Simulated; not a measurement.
# HfBrN: energies, forces and stress near the listed structure

Aim: see how energy, forces, stress and gap of HfBrN answer to moves of single atoms, random distortions, further strains and shifts, distortions that keep the symmetry. Nothing is relaxed unless a step says so.

Computed with an electronic-structure code (DFT PBEsol, scalar-relativistic, plane waves, PAW, unless a step's input says otherwise).

**1. Starting point**

Symmetry: R-3m, No. 166, trigonal system. The conventional cell has a = 3.605 Å, b = 3.605 Å, c = 30.197 Å, α = 90.00°, β = 90.00°, γ = 120.00°. Hf (site symmetry 3m) has 4 N at 2.12 to 2.14 Å and 3 Br at 2.87 Å as nearest neighbours. Br (site symmetry 3m) has 3 Hf at 2.87 Å as nearest neighbours. N (site symmetry 3m) has 4 Hf at 2.12 to 2.14 Å as nearest neighbours.

Structure file:

```cif
data_structure
_symmetry_space_group_name_H-M 'R-3m:H'
_symmetry_Int_Tables_number 166
_cell_length_a 3.6045
_cell_length_b 3.6045
_cell_length_c 30.1975
_cell_angle_alpha 90.000
_cell_angle_beta 90.000
_cell_angle_gamma 120.000
_cell_volume 339.78
loop_
_atom_site_label
_atom_site_type_symbol
_atom_site_symmetry_multiplicity
_atom_site_Wyckoff_symbol
_atom_site_fract_x
_atom_site_fract_y
_atom_site_fract_z
_atom_site_occupancy
Hf1 Hf 6 c 0.00000 0.00000 0.20923 1
Br1 Br 6 c 0.33333 0.66667 0.05867 1
N1 N 6 c 0.00000 0.00000 0.13823 1
```

The structure comes from the Materials Project (structure only).

**2. Random moves and strain, cell strained**

What differs from the listed cell: strain xx, yy, zz, yz, xz, xy = +4.0, +6.4, +2.8, +1.0, -1.0, +0.5 %; atoms moved by 0.15 Å root mean square, at most 0.21 Å.

The input, input.yaml:

```yaml
crystal:
  lattice:
    - [1.7790840927, 1.2148544018, 10.3378041174]
    - [-1.9680925052, 1.1984178358, 10.3733445868]
    - [-0.10873869, -2.1137132865, 10.3246081068]
  atoms:
    - { symbol: Hf, position: [0.2213200626, 0.1837560118, 0.2248150938] }
    - { symbol: Hf, position: [0.8124661686, 0.7890732531, 0.7672868526] }
    - { symbol: Br, position: [0.4114274452, 0.4211042111, 0.3549462596] }
    - { symbol: Br, position: [0.5802741818, 0.5826156928, 0.6623842691] }
    - { symbol: "N", position: [0.1250606813, 0.1687781342, 0.130350967] }
    - { symbol: "N", position: [0.8494486862, 0.8546754714, 0.8602165579] }
basis:
  ecutwfc: 420
kpoints:
  mp_grid: { grid: [9, 9, 9] }
hamiltonian:
  xc: pbesol
scf:
  occupations: { method: gaussian, width: 0.02 }
output:
  forces: true
  stress: true
  eigenvalues: true
```

Log (excerpt; [...] marks lines left out):

```text
Warning: RAYON_NUM_THREADS=1 ignored (pool sized by the plan → 1); use --threads N
[...]
Pseudopotentials: kind: paw
Pseudopotential: Hf, paw, valence charge 26, recommended cutoff 420 eV (normal), Hf.paw
Pseudopotential: Br, paw, valence charge 7, recommended cutoff 420 eV (normal), Br.paw
Pseudopotential: N, paw, valence charge 5, recommended cutoff 420 eV (normal), N.paw
Functional definition: PBEsol
[...]
Crystal: 6 atoms, lattice volume = 128.689 Å³
Basis set: ecut = 420 eV, 2525 PW (Γ), FFT grids on a1−a2, a2−a3, a3, exchange–correlation on 54×54×144 points (8 copies of the dense FFT grid, shifted against one another)
Bands: 46, of which v1, the nominal top of the filled ones, is band 38 counted from 1 (37 counted from 0)
Symmetry: 1 space group operations
Space group: P1 (ITA 1), of the structure as read, at distance tolerance 5.0e-5 Å
k-points: 365 of 729 (time reversal used)
[...]
SCF iter   1: F=—  HF=-37435.089117 eV  |F-HF|=—  |Δ(HF+E_count)|=         —  Δρ=7.67e-3  dr2=1.01e-1  ethr=1.77e-3  ⟨swp⟩=6.9  Hψ=61246  notcnv=0
[...]
SCF iter   9: F=-37435.070025 eV  HF=-37435.070025 eV  |F-HF|=5.46e-8  |Δ(HF+E_count)|=   9.50e-8  Δρ=5.83e-6  dr2=5.64e-8  ethr=1.32e-10  ⟨swp⟩=7.7  Hψ=75923  notcnv=0
[...]
SCF converged after 9 iterations
Free energy (F): -37435.070025 eV
[...]
E sigma→0 (E₀):  -37435.070025 eV
Fermi energy:    9.664064 eV
[...]
--- Forces (eV/Å), atoms counted from 1 ---
  atom   1  Hf    -0.38886258     0.22099302    -2.93713675
  atom   2  Hf    -0.58540711    -0.11407396     1.33220977
  atom   3  Br    -0.07609971    -0.07857840     0.05379238
  atom   4  Br     0.06196775     0.13057292    -0.92189418
  atom   5  N      0.94501685    -0.25647916    -1.08948404
  atom   6  N      0.04340766     0.09756378     3.56220523
[...]
--- Stress (GPa, compression-positive) ---
      -10.548714      -0.545397       0.114386
       -0.545397     -13.878928       1.599066
        0.114386       1.599066      -7.305913
  P = ⅓ Tr σ = -10.5779 GPa (-105.779 kbar)
--- Band table (eV; the first three rows and the last of 365) ---
[...]
```

Run time: 3.5 min. Hardware: 1 thread of an Arm CPU, shared host; peak memory 1.2 GiB.

**3. One atom moved**

The change: atom 5 (N) moved by 0.22 Å.

The input, input.yaml:

```yaml
crystal:
  lattice:
    - [1.8022550443, 1.040532435, 10.0658249692]
    - [-1.8022550443, 1.040532435, 10.0658249692]
    - [0.0, -2.0810648699, 10.0658249692]
  atoms:
    - { symbol: Hf, position: [0.20923088, 0.20923088, 0.20923088] }
    - { symbol: Hf, position: [0.79076912, 0.79076912, 0.79076912] }
    - { symbol: Br, position: [0.39200148, 0.39200148, 0.39200148] }
    - { symbol: Br, position: [0.60799852, 0.60799852, 0.60799852] }
    - { symbol: "N", position: [0.1313810441, 0.2018205751, 0.0785112922] }
    - { symbol: "N", position: [0.86176824, 0.86176824, 0.86176824] }
basis:
  ecutwfc: 420
kpoints:
  mp_grid: { grid: [9, 9, 9] }
hamiltonian:
  xc: pbesol
scf:
  occupations: { method: gaussian, width: 0.02 }
output:
  forces: true
  stress: true
  eigenvalues: true
```

Log:

```text
Warning: RAYON_NUM_THREADS=1 ignored (pool sized by the plan → 1); use --threads N
basis.fft_grid_basis auto: the FFT boxes are laid along the combinations [[1, 0, -1], [0, 1, -1], [0, 0, 1]] of the cell's own vectors, 3.605, 3.605 and 10.279 Å long. The dense box has 25×25×72 points. Along the cell's own vectors, as sized, it would have 72×72×72, 8.29 times as many. basis.fft_grid_basis: typed keeps the cell's own vectors: state it where this run's energies or levels are differenced outside the engine with another run's, or held beside a run that keeps those vectors.
Engine: dft, aarch64-unknown-linux-gnu
[... 5 set-up lines as earlier in the session ...]
  exchange = pbesol_x
  correlation = pbesol_c
Crystal: 6 atoms, lattice volume = 113.259 Å³
Basis set: ecut = 420 eV, 2181 PW (Γ), FFT grids on a1−a3, a2−a3, a3, exchange–correlation on 50×50×144 points (8 copies of the dense FFT grid, shifted against one another)
Bands: 46, of which v1, the nominal top of the filled ones, is band 38 counted from 1 (37 counted from 0)
[... 1 set-up line as earlier in the session ...]
Space group: P1 (ITA 1), of the structure as read, at distance tolerance 4.8e-5 Å
k-points: 365 of 729 (time reversal used)
Non-local potential: Hf, projectors of the file, l = 0: 3, l = 1: 2, l = 2: 2, l = 3: 3
Non-local potential: Br, projectors of the file, l = 0: 2, l = 1: 2, l = 2: 2
Non-local potential: N, projectors of the file, l = 0: 2, l = 1: 2, l = 2: 1
PAW form: soft (Blöchl's): semilocal exchange-correlation on the pseudo side does not see the compensation charge
PAW frozen core: Hf, regenerated for the run's functional, and the local potential with it (the file was generated under x = pbe(κ = 0.804, μ = 0.2195149727645171), c = pbe(β = 0.06672455060314922))
PAW frozen core: Br, regenerated for the run's functional, and the local potential with it (the file was generated under x = pbe(κ = 0.804, μ = 0.2195149727645171), c = pbe(β = 0.06672455060314922))
PAW frozen core: N, regenerated for the run's functional, and the local potential with it (the file was generated under x = pbe(κ = 0.804, μ = 0.2195149727645171), c = pbe(β = 0.06672455060314922))
PAW one-centre angular grid: Hf, 590 points (default); XC on 64 Gauss nodes
PAW one-centre angular grid: Br, 110 points (default); XC on 64 Gauss nodes
PAW one-centre angular grid: N, 110 points (default); XC on 64 Gauss nodes
Initial density: superposition of atomic densities (neutral atoms: chi_scale 0, normalization atom), corrected by the library's trained network
Initial wavefunctions: pseudopotential atomic-orbital guess
Functional: x = pbesol(κ = 0.804, μ = 0.12345679012345678), c = pbesol(β = 0.046)
SCF iter   1: F=—  HF=-37436.005807 eV  |F-HF|=—  |Δ(HF+E_count)|=         —  Δρ=9.06e-3  dr2=1.25e-1  ethr=1.77e-3  ⟨swp⟩=6.8  Hψ=61742  notcnv=0  defer=1
preconditioner: auto → Resta (q_TF=auto, 2.553 Å⁻¹)  ε∞=4.2  [insulator: Δε(μ)=1.735 eV  Ē_g=16.483 eV  σ=0.020 eV  W_gap=1.00  n_scr=38 (ndim 8)  ℏωp=29.6 eV  f_vac=0.122  D(μ)=0.00/eV (n_scr^D=0)  ε∞_Penn≈4.2]
SCF iter   2: F=—  HF=-37435.976475 eV  |F-HF|=—  |Δ(HF+E_count)|=   2.93e-2  Δρ=2.30e-3  dr2=8.43e-3  ethr=1.64e-4  ⟨swp⟩=2.4  Hψ=32334  notcnv=0  defer=766
SCF iter   3: F=—  HF=-37435.975776 eV  |F-HF|=—  |Δ(HF+E_count)|=   6.98e-4  Δρ=1.23e-3  dr2=1.55e-3  ethr=1.11e-5  ⟨swp⟩=2.7  Hψ=28936  notcnv=0  defer=401
automatic band count: iteration 3 solves 45 bands in place of 46: the levels show a gap, and the empty bands left out lie too high to hold charge; the band table lists the bands solved (type scf.n_extra_bands for more)
SCF iter   4: F=—  HF=-37435.975939 eV  |F-HF|=—  |Δ(HF+E_count)|=   1.63e-4  Δρ=5.12e-4  dr2=2.25e-4  ethr=2.04e-6  ⟨swp⟩=2.3  Hψ=27420  notcnv=0  defer=401
SCF iter   5: F=—  HF=-37435.976016 eV  |F-HF|=—  |Δ(HF+E_count)|=   7.66e-5  Δρ=1.18e-4  dr2=2.54e-5  ethr=2.96e-7  ⟨swp⟩=2.1  Hψ=26997  notcnv=0  defer=401
SCF iter   6: F=—  HF=-37435.976021 eV  |F-HF|=—  |Δ(HF+E_count)|=   5.35e-6  Δρ=6.22e-5  dr2=5.65e-6  ethr=3.34e-8  ⟨swp⟩=2.4  Hψ=32058  notcnv=0  defer=401
SCF iter   7: F=—  HF=-37435.976027 eV  |F-HF|=—  |Δ(HF+E_count)|=   6.25e-6  Δρ=1.98e-5  dr2=7.62e-7  ethr=7.44e-9  ⟨swp⟩=2.0  Hψ=29532  notcnv=0  defer=401
SCF iter   8: F=—  HF=-37435.976028 eV  |F-HF|=—  |Δ(HF+E_count)|=   1.04e-6  Δρ=1.34e-5  dr2=2.83e-7  ethr=1.00e-9  ⟨swp⟩=2.5  Hψ=30140  notcnv=0  defer=401
Error: SIGTERM received: cancelled by the caller after 8 completed SCF iterations
```

It took 2.3 min on 1 thread of an Arm CPU, shared host.

The run hit its time limit, so its numbers aren't used.

**4. A change within the space group**

Against the listed cell: strain xx, yy, zz, yz, xz, xy = +2.7, +2.7, +8.7, +0.0, +0.0, +0.0 %; atoms moved by 0.15 Å root mean square, at most 0.25 Å.

The input, input.yaml:

```yaml
crystal:
  lattice:
    - [1.851294404, 1.0688453225, 10.9436655648]
    - [-1.851294404, 1.0688453225, 10.9436655648]
    - [0.0, -2.137690645, 10.9436655648]
  atoms:
    - { symbol: Hf, position: [0.2098086905, 0.2098086905, 0.2098086905] }
    - { symbol: Hf, position: [0.7901913095, 0.7901913095, 0.7901913095] }
    - { symbol: Br, position: [0.3903406422, 0.3903406422, 0.3903406422] }
    - { symbol: Br, position: [0.6096593578, 0.6096593578, 0.6096593578] }
    - { symbol: "N", position: [0.1466537575, 0.1466537575, 0.1466537575] }
    - { symbol: "N", position: [0.8533462425, 0.8533462425, 0.8533462425] }
basis:
  ecutwfc: 420
kpoints:
  mp_grid: { grid: [9, 9, 9] }
hamiltonian:
  xc: pbesol
scf:
  occupations: { method: gaussian, width: 0.02 }
output:
  forces: true
  stress: true
  eigenvalues: true
```

Log (excerpt; [...] marks lines left out):

```text
Warning: RAYON_NUM_THREADS=1 ignored (pool sized by the plan → 1); use --threads N
[...]
[... 5 set-up lines as earlier in the session ...]
[...]
Crystal: 6 atoms, lattice volume = 129.928 Å³
Basis set: ecut = 420 eV, 2551 PW (Γ), FFT grids on a1−a3, a2−a3, a3, exchange–correlation on 50×50×150 points (8 copies of the dense FFT grid, shifted against one another)
Bands: 46, of which v1, the nominal top of the filled ones, is band 38 counted from 1 (37 counted from 0)
Symmetry: 12 space group operations
Space group: R-3m (ITA 166), of the structure as read, at distance tolerance 5.1e-5 Å
k-points: 85 of 729
[...]
SCF iter   1: F=—  HF=-37434.368228 eV  |F-HF|=—  |Δ(HF+E_count)|=         —  Δρ=5.81e-3  dr2=8.60e-2  ethr=1.77e-3  ⟨swp⟩=6.8  Hψ=14331  notcnv=0
[...]
SCF iter   9: F=-37434.352481 eV  HF=-37434.352481 eV  |F-HF|=2.08e-8  |Δ(HF+E_count)|=   2.83e-7  Δρ=2.25e-6  dr2=1.33e-8  ethr=1.32e-10  ⟨swp⟩=10.2  Hψ=15944  notcnv=0
[...]
SCF converged after 9 iterations
Free energy (F): -37434.352481 eV
[...]
E sigma→0 (E₀):  -37434.352481 eV
Fermi energy:    9.390459 eV
[...]
--- Forces (eV/Å), atoms counted from 1 ---
  atom   1  Hf     0.00000000    -0.00000000    -1.95279981
  atom   2  Hf     0.00000000     0.00000000     1.95279981
  atom   3  Br     0.00000000     0.00000000     1.60180529
  atom   4  Br     0.00000000    -0.00000000    -1.60180529
  atom   5  N      0.00000000    -0.00000000    -3.93071307
  atom   6  N      0.00000000     0.00000000     3.93071307
[...]
--- Stress (GPa, compression-positive) ---
      -10.803440       0.000000       0.000000
        0.000000     -10.803440       0.000000
        0.000000       0.000000     -14.828200
  P = ⅓ Tr σ = -12.1450 GPa (-121.450 kbar)
--- Band table (eV; the first three rows and the last of 85) ---
[...]
```

It took 28 s on 1 thread of an Arm CPU, shared host; peak memory 0.6 GiB.

**5. A change within a subgroup**

Against the listed cell: strain xx, yy, zz, yz, xz, xy = -0.5, -0.5, +8.5, +0.0, +0.0, +0.0 %; atoms moved by 0.10 Å root mean square, at most 0.14 Å.

The input, input.yaml:

```yaml
crystal:
  lattice:
    - [1.7936042201, 1.0355378793, 10.9234332566]
    - [-1.7936042201, 1.0355378793, 10.9234332566]
    - [0.0, -2.0710757585, 10.9234332566]
  atoms:
    - { symbol: Hf, position: [0.2117073458, 0.2117073458, 0.2117073458] }
    - { symbol: Hf, position: [0.7901015341, 0.7901015341, 0.7901015341] }
    - { symbol: Br, position: [0.3949123637, 0.3949123637, 0.3949123637] }
    - { symbol: Br, position: [0.6034782871, 0.6034782871, 0.6034782871] }
    - { symbol: "N", position: [0.1420238696, 0.1420238696, 0.1420238696] }
    - { symbol: "N", position: [0.8577765996, 0.8577765996, 0.8577765996] }
basis:
  ecutwfc: 420
kpoints:
  mp_grid: { grid: [9, 9, 9] }
hamiltonian:
  xc: pbesol
scf:
  occupations: { method: gaussian, width: 0.02 }
output:
  forces: true
  stress: true
  eigenvalues: true
  populations: true
```

Log (excerpt; [...] marks lines left out):

```text
Warning: RAYON_NUM_THREADS=1 ignored (pool sized by the plan → 1); use --threads N
[...]
[... 5 set-up lines as earlier in the session ...]
[...]
Crystal: 6 atoms, lattice volume = 121.732 Å³
Basis set: ecut = 420 eV, 2341 PW (Γ), FFT grids on a1−a3, a2−a3, a3, exchange–correlation on 48×48×150 points (8 copies of the dense FFT grid, shifted against one another)
Bands: 46, of which v1, the nominal top of the filled ones, is band 38 counted from 1 (37 counted from 0)
Symmetry: 6 space group operations
Space group: R3m (ITA 160), of the structure as read, at distance tolerance 5.0e-5 Å
k-points: 85 of 729 (time reversal used)
[...]
SCF converged after 9 iterations
Free energy (F): -37435.780632 eV
[...]
E sigma→0 (E₀):  -37435.780632 eV
Fermi energy:    10.519946 eV
[...]
--- Forces (eV/Å), atoms counted from 1 ---
  atom   1  Hf     0.00000000    -0.00000000    -3.47942186
  atom   2  Hf     0.00000000     0.00000000     2.09201433
  atom   3  Br     0.00000000     0.00000000     0.50204936
  atom   4  Br     0.00000000     0.00000000     0.13763094
  atom   5  N      0.00000000    -0.00000000    -1.32511431
  atom   6  N      0.00000000     0.00000000     2.07293503
[...]
--- Stress (GPa, compression-positive) ---
       -5.350441       0.000000       0.000000
        0.000000      -5.350441      -0.000000
        0.000000      -0.000000      -8.879250
  P = ⅓ Tr σ = -6.5267 GPa (-65.267 kbar)
--- Band table (eV; the first three rows and the last of 85) ---
[...]
--- Löwdin populations: 6 sites ---
  site symbol       q [e]
     0     Hf     25.0587
     1     Hf     25.0269
     2     Br      7.1788
     3     Br      7.1222
     4      N      5.7075
     5      N      5.7045
  spilling = 0.002651 (of n_electrons = 76.000000)
```

Run time: 61 s. Hardware: 1 thread of an Arm CPU, shared host; peak memory 0.56 GiB.

Site by site:

| atom | Löwdin electrons |
| --- | --- |
| Hf1 | 25.06 |
| Hf2 | 25.03 |
| Br3 | 7.18 |
| Br4 | 7.12 |
| N5 | 5.71 |
| N6 | 5.70 |

The Löwdin counts miss 0.20 of the 76 electrons, which the atomic orbitals do not span, so they are no charges.

Sizes of the forces (eV/Å): Hf1 3.48, Hf2 2.09, Br3 0.50, Br4 0.14, N5 1.33, N6 2.07.

**6. A distortion that keeps the symmetry**

What differs from the listed cell: strain xx, yy, zz, yz, xz, xy = +1.6, +1.6, +10.6, +0.0, +0.0, +0.0 %; atoms moved by 0.06 Å root mean square, at most 0.09 Å.

The input, input.yaml:

```yaml
crystal:
  lattice:
    - [1.830370223, 1.056764741, 11.1287760859]
    - [-1.830370223, 1.056764741, 11.1287760859]
    - [0.0, -2.1135294819, 11.128776086]
  atoms:
    - { symbol: Hf, position: [0.2076248071, 0.2076248071, 0.2076248071] }
    - { symbol: Hf, position: [0.7923751929, 0.7923751929, 0.7923751929] }
    - { symbol: Br, position: [0.3890401033, 0.3890401033, 0.3890401033] }
    - { symbol: Br, position: [0.6109598967, 0.6109598967, 0.6109598967] }
    - { symbol: "N", position: [0.138934856, 0.138934856, 0.138934856] }
    - { symbol: "N", position: [0.861065144, 0.861065144, 0.861065144] }
basis:
  ecutwfc: 420
kpoints:
  mp_grid: { grid: [9, 9, 9] }
hamiltonian:
  xc: pbesol
scf:
  occupations: { method: gaussian, width: 0.02 }
output:
  forces: true
  stress: true
  eigenvalues: true
```

Log (excerpt; [...] marks lines left out):

```text
Warning: RAYON_NUM_THREADS=1 ignored (pool sized by the plan → 1); use --threads N
[...]
[... 5 set-up lines as earlier in the session ...]
[...]
Crystal: 6 atoms, lattice volume = 129.156 Å³
Basis set: ecut = 420 eV, 2497 PW (Γ), FFT grids on a1−a3, a2−a3, a3, exchange–correlation on 50×50×160 points (8 copies of the dense FFT grid, shifted against one another)
Bands: 46, of which v1, the nominal top of the filled ones, is band 38 counted from 1 (37 counted from 0)
[... 2 set-up lines as earlier in the session ...]
k-points: 85 of 729
[...]
SCF iter   1: F=—  HF=-37435.243397 eV  |F-HF|=—  |Δ(HF+E_count)|=         —  Δρ=8.68e-3  dr2=2.21e-1  ethr=1.77e-3  ⟨swp⟩=7.0  Hψ=14776  notcnv=0
[...]
SCF iter   9: F=-37435.202349 eV  HF=-37435.202349 eV  |F-HF|=1.06e-8  |Δ(HF+E_count)|=   1.66e-7  Δρ=2.01e-6  dr2=6.21e-9  ethr=1.32e-10  ⟨swp⟩=10.1  Hψ=15916  notcnv=0
[...]
SCF converged after 9 iterations
Free energy (F): -37435.202349 eV
[...]
E sigma→0 (E₀):  -37435.202349 eV
Fermi energy:    8.898359 eV
[...]
--- Forces (eV/Å), atoms counted from 1 ---
  atom   1  Hf     0.00000000     0.00000000     0.26357030
  atom   2  Hf     0.00000000    -0.00000000    -0.26357030
  atom   3  Br     0.00000000     0.00000000     2.01098859
  atom   4  Br     0.00000000    -0.00000000    -2.01098859
  atom   5  N      0.00000000     0.00000000     0.22232689
  atom   6  N      0.00000000    -0.00000000    -0.22232689
[...]
--- Stress (GPa, compression-positive) ---
       -9.470403       0.000000       0.000000
        0.000000      -9.470403      -0.000000
        0.000000      -0.000000     -18.293653
  P = ⅓ Tr σ = -12.4115 GPa (-124.115 kbar)
--- Band table (eV; the first three rows and the last of 85) ---
[...]
```

It took 31 s on 1 thread of an Arm CPU, shared host; peak memory 0.6 GiB.

**7. Summary of results**

```
step                                    case  energy (meV/atom)  pressure (GPa)  largest force (eV/Å)  gap on the mesh (eV)
                    listed cell, run earlier                  0            -1.2                  0.14                  1.83
   2  random moves and strain, cell strained             +221.9           -10.6                  3.56                  1.94
   3                          one atom moved            timeout                                                            
   4         a change within the space group             +341.5           -12.1                  3.93                  1.87
   5              a change within a subgroup             +103.5            -6.5                  3.48                  2.36
   6    a distortion that keeps the symmetry             +199.8           -12.4                  2.01                  1.15
```

Energies are counted from the listed cell, with the smearing taken to zero. 

What this shows: At the listed geometry the pressure is -1.2 GPa and the largest force 0.14 eV/Å: not this functional's equilibrium. No comparable point lies below the listed cell. The costliest is step 4, at 341 meV/atom. Among the distorted cells of the listed formula and level the largest force, 3.93 eV/Å, comes in step 4, shared by 2 atoms. Among the distorted cells of the listed formula and level the gap runs from 1.15 eV to 2.36 eV. These runs have no spin-orbit coupling; with Hf it would split and shift bands.

The gaps are Kohn-Sham values of a semilocal functional, not quasiparticle or optical gaps. Such gaps usually fall short of the measured ones.
